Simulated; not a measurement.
# BGeH5+ (quartet): one geometry, many settings, part 2 of 2

Gaussian basis; the settings change from run to run. The steps go on from the part before.

### Step 9. CCSD(T) on UHF/def2-mTZVP

in.yaml reads:

```yaml
crystal:
  periodic: [false, false, false]
  atoms:
    - {symbol: Ge, position_ang: [-0.009150, 0.000000, 0.305594]}
    - {symbol: B, position_ang: [0.133797, 0.000000, -1.895159]}
    - {symbol: H, position_ang: [0.709968, -1.282092, 0.749236]}
    - {symbol: H, position_ang: [0.709968, 1.282092, 0.749236]}
    - {symbol: H, position_ang: [-1.487565, 0.000000, 0.727212]}
    - {symbol: H, position_ang: [-0.354021, -1.096997, -1.961000]}
    - {symbol: H, position_ang: [-0.354021, 1.096997, -1.961000]}
basis:
  gaussian: {orbitals: def2-mTZVP}
total_charge: 1
magnetization: {spin_polarized: true, initial_magnetization: 3}
correlation: {method: ccsd_t, electrons: outside_noble_gas}
scf: {lower_state_search: light}
output: {forces: true}
```

Launch:

```bash
dft run in.yaml --threads 1 --pin off --events-out ev --progress --plain --max-ram 2393MiB
```

Output:

```text
Functional definition: HF
  name "HF"
  cite "Fock, Z. Phys. 61, 126 (1930) doi:10.1007/BF01340294"
  parent pbe
  exchange = exact_x
  correlation = 0
696 factors; integrals over basis functions are off by at most 9.7e-4 eV
mean field evaluation 1: about -57206.6868 eV, gradient 1.3e1 eV
mean field evaluation 2: about -57206.6908 eV, gradient 1.3e1 eV
mean field evaluation 4: about -57208.5969 eV, gradient 2.5e0 eV
mean field evaluation 8: about -57208.6885 eV, gradient 1.4e-1 eV
mean field evaluation 16: about -57208.9943 eV, gradient 2.2e-3 eV
mean field evaluation 32: about -57208.6855 eV, gradient 7.6e-2 eV
mean field evaluation 64: about -57208.6882 eV, gradient 6.3e-1 eV
mean field evaluation 96: about -57208.5083 eV, gradient 4.6e-2 eV
mean field evaluation 128: about -57208.6386 eV, gradient 1.1e0 eV
mean field evaluation 160: about -57208.1471 eV, gradient 5.2e0 eV
mean field evaluation 192: about -57208.6808 eV, gradient 3.0e-2 eV
mean field evaluation 224: about -57208.6658 eV, gradient 2.9e0 eV
mean field evaluation 256: about -57200.0657 eV, gradient 1.3e1 eV
mean field evaluation 288: about -57205.5899 eV, gradient 2.4e0 eV
mean field -57208.99404912 eV, -2102.3917536564 hartree, gradient 2.2e-6 eV, S^2 3.766966; 13 other end points of the search recorded, 0 dependent functions left out
determinant -57208.99404912 eV, -2102.3917536564 hartree, with singles and doubles -57213.80948815 eV, -2102.5687177767 hartree
determinant -57208.69828146 eV, -2102.3808843951 hartree, with singles and doubles -57213.76113081 eV, -2102.5669406772 hartree
determinant -57208.68495265 eV, -2102.3803945706 hartree, with singles and doubles -57213.81193514 eV, -2102.5688077017 hartree
determinant -57208.50804346 eV, -2102.3738932778 hartree, with singles and doubles -57213.16546932 eV, -2102.5450505211 hartree
determinant -57207.13393438 eV, -2102.3233957005 hartree, with singles and doubles -57212.45592378 eV, -2102.5189752036 hartree
determinant -57208.99404912 eV, -2102.3917536564 hartree, with singles and doubles -57213.82537478 eV, -2102.5693015996 hartree
determinant -57208.69828146 eV, -2102.3808843951 hartree, with singles and doubles -57213.76001999 eV, -2102.5668998553 hartree
determinant -57208.68495265 eV, -2102.3803945706 hartree, with singles and doubles -57213.81012075 eV, -2102.5687410241 hartree
determinant -57208.99404912 eV, -2102.3917536564 hartree, with singles and doubles -57213.83472620 eV, -2102.5696452579 hartree
determinant -57208.69828146 eV, -2102.3808843951 hartree, with singles and doubles -57213.78378561 eV, -2102.5677732257 hartree
determinant -57208.68495265 eV, -2102.3803945706 hartree, with singles and doubles -57213.81996448 eV, -2102.5691027747 hartree
15 core orbitals not correlated: weight in the atoms' cores, before any rotation towards them, 0.999 or more for the frozen orbitals, at most 0.000 for the correlated occupied ones
reference -57208.99404912 eV, -2102.3917536564 hartree; 7, 4 occupied and 48, 51 virtual orbitals, 696 factors
second order -3.65852867 eV of doubles, -0.00000000 eV of singles
cycle   1  -4.84068223 eV  change   -5.2e-6 eV  update   4.0e-6
cycle   2  -4.84068578 eV  change   -3.5e-6 eV  update   2.9e-6
cycle   3  -4.84068597 eV  change   -1.9e-7 eV  update   1.3e-6
cycle   4  -4.84068422 eV  change    1.7e-6 eV  update   5.5e-7
cycle   5  -4.84068407 eV  change    1.6e-7 eV  update   2.1e-7
perturbative correction -0.18330939 eV, -0.0067364959 hartree
the calculation of the forces begins
mean field evaluation 320: about -57208.9882 eV, gradient 3.0e-2 eV
Total energy: -57214.01804258 eV, -2102.5763820106 hartree
Atom 0 at    -0.009150     0.000000     0.305594 Å, force    -1.537679     0.000000    -0.563877 eV/Å
Atom 1 at     0.133797     0.000000    -1.895159 Å, force     2.820208    -0.000000     0.790758 eV/Å
Atom 2 at     0.709968    -1.282092     0.749236 Å, force     0.770737    -0.684076     0.142617 eV/Å
Atom 3 at     0.709968     1.282092     0.749236 Å, force     0.770737     0.684076     0.142617 eV/Å
Atom 4 at    -1.487565     0.000000     0.727212 Å, force    -0.111434    -0.000000    -0.073949 eV/Å
Atom 5 at    -0.354021    -1.096997    -1.961000 Å, force    -1.356284    -0.956510    -0.219083 eV/Å
Atom 6 at    -0.354021     1.096997    -1.961000 Å, force    -1.356284     0.956510    -0.219083 eV/Å
Dipole moment:    -0.087126     0.000000    -0.267315 e Å
```

Wall time 34 s (1 thread of Arm Neoverse V1, shared host).

From the report: ⟨S²⟩ of the determinant 3.767 (pure quartet: 3.75); correlation -5.0240 eV; T1 0.069; largest double amplitude 0.05.

### Step 10. CCSD(T) on ROHF/def2-SVP

in.yaml, as its differences from that of step 9:

```diff
@@ -11,7 +11,6 @@
 basis:
-  gaussian: {orbitals: def2-mTZVP}
+  gaussian: {orbitals: def2-SVP}
 total_charge: 1
-magnetization: {spin_polarized: true, initial_magnetization: 3}
+magnetization: {spin_polarized: false, initial_magnetization: 3}
 correlation: {method: ccsd_t, electrons: outside_noble_gas}
 scf: {lower_state_search: light}
-output: {forces: true}
```

Launched as before.

Output:

```text
Functional definition: HF
  name "HF"
  cite "Fock, Z. Phys. 61, 126 (1930) doi:10.1007/BF01340294"
  parent pbe
  exchange = exact_x
  correlation = 0
719 factors; integrals over basis functions are off by at most 1.4e-3 eV
mean field evaluation 1: about -57199.3540 eV, gradient 1.4e1 eV
mean field evaluation 2: about -57199.3909 eV, gradient 1.4e1 eV
mean field evaluation 4: about -57200.7762 eV, gradient 3.2e0 eV
mean field evaluation 8: about -57200.9130 eV, gradient 1.4e0 eV
mean field evaluation 16: about -57201.2942 eV, gradient 4.9e-4 eV
mean field evaluation 32: about -57200.7901 eV, gradient 1.9e-1 eV
mean field evaluation 64: about -57200.7876 eV, gradient 7.3e-2 eV
mean field evaluation 96: about -57200.7901 eV, gradient 9.8e-2 eV
mean field evaluation 128: about -57200.9078 eV, gradient 9.5e-3 eV
mean field evaluation 160: about -57200.8059 eV, gradient 1.4e-5 eV
mean field evaluation 192: about -57200.8449 eV, gradient 1.3e0 eV
mean field evaluation 224: about -57200.8059 eV, gradient 4.2e-4 eV
mean field evaluation 256: about -57200.7912 eV, gradient 1.1e-1 eV
mean field evaluation 288: about -57200.7900 eV, gradient 1.1e-1 eV
mean field evaluation 320: about -57200.7858 eV, gradient 9.5e-2 eV
mean field evaluation 352: about -57197.2427 eV, gradient 2.4e-1 eV
mean field evaluation 384: about -57200.7998 eV, gradient 5.3e-1 eV
mean field evaluation 416: about -57200.8202 eV, gradient 3.5e-1 eV
mean field -57201.29417664 eV, -2102.1087885616 hartree, gradient 3.8e-6 eV, S^2 3.750000; 10 other end points of the search recorded, 0 dependent functions left out
mean field evaluation 448: about -57201.4315 eV, gradient 1.4e-1 eV
mean field evaluation 480: about -57201.1691 eV, gradient 1.9e-4 eV
determinant -57201.29417664 eV, -2102.1087885616 hartree, with singles and doubles -57206.98235141 eV, -2102.3178251290 hartree
determinant -57200.90784911 eV, -2102.0945912871 hartree, with singles and doubles -57206.77247813 eV, -2102.3101124281 hartree
determinant -57200.82176959 eV, -2102.0914279229 hartree, with singles and doubles -57206.93298714 eV, -2102.3160110256 hartree
determinant -57200.80593459 eV, -2102.0908459973 hartree, with singles and doubles -57206.31963046 eV, -2102.2934705831 hartree
determinant -57197.85968406 eV, -2101.9825732876 hartree, with singles and doubles -57203.75226146 eV, -2102.1991215127 hartree
determinant -57201.29417664 eV, -2102.1087885616 hartree, with singles and doubles -57206.96510461 eV, -2102.3171913208 hartree
determinant -57200.90784911 eV, -2102.0945912871 hartree, with singles and doubles -57206.76284774 eV, -2102.3097585178 hartree
determinant -57201.29417664 eV, -2102.1087885616 hartree, with singles and doubles -57206.97950214 eV, -2102.3177204203 hartree
determinant -57200.90784911 eV, -2102.0945912871 hartree, with singles and doubles -57206.89787407 eV, -2102.3147206441 hartree
determinant -57200.82176959 eV, -2102.0914279229 hartree, with singles and doubles -57206.96132492 eV, -2102.3170524197 hartree
15 core orbitals not correlated: weight in the atoms' cores, before any rotation towards them, 0.999 or more for the frozen orbitals, at most 0.000 for the correlated occupied ones
reference -57201.29417664 eV, -2102.1087885616 hartree; 7, 4 occupied and 49, 52 virtual orbitals, 719 factors
second order -4.35971785 eV of doubles, -0.07936579 eV of singles
cycle   1  -5.68532347 eV  change    2.0e-6 eV  update   2.7e-6
perturbative correction -0.20488731 eV, -0.0075294699 hartree
Total energy: -57207.18438742 eV, -2102.3252498154 hartree
```

Run time: 41 s. Hardware: 1 thread of Arm Neoverse V1, shared host.

From the report: correlation -5.8902 eV; T1 0.075; largest double amplitude 0.06.

### Step 11. All runs side by side

 † marks a result that the program doubts.

| level | correlated | functions | energy (eV) | time |
| --- | --- | --- | --- | --- |
| MRCISD+Q(5,5)/STO-3G (mean of several states) | all | 28 | -56556.7688 | 2.2 s |
| CCSD(T) on ROHF/STO-3G | all | 28 | -56561.7406 | 2.2 s |
| CASSCF(3,9)/6-31G |  | 48 | -57199.0957 | 12 s |
| MP2 on UHF/STO-3G | outside noble gas | 28 | -56560.5210 | 0.9 s |
| MP2 on ROHF/cc-pVDZ | outside noble gas | 66 | -57212.6079 | 13 s |
| MRCISD+Q(relaxed)(5,6)/STO-3G | valence | 28 | -56561.7332 | 1.3 s |
| NEVPT2(3,7)/STO-3G † | all | 28 | -56560.5810 | 1.4 s |
| CCSD(T) on UHF/def2-mTZVP | outside noble gas | 70 | -57214.0180 | 34 s |
| CCSD(T) on ROHF/def2-SVP | outside noble gas | 71 | -57207.1844 | 41 s |

### Step 12. Summary of results

What follows sums up all 2 parts.

| quantity | value |
| --- | --- |
| runs | 9 |
| quickest | MP2 on UHF/STO-3G, 0.9 s |
| slowest | CCSD(T) on ROHF/def2-SVP, 41 s |

What this shows: CCSD(T) on ROHF/def2-SVP took 46 times as long as MP2 on UHF/STO-3G; the jobs differ in more than the method.
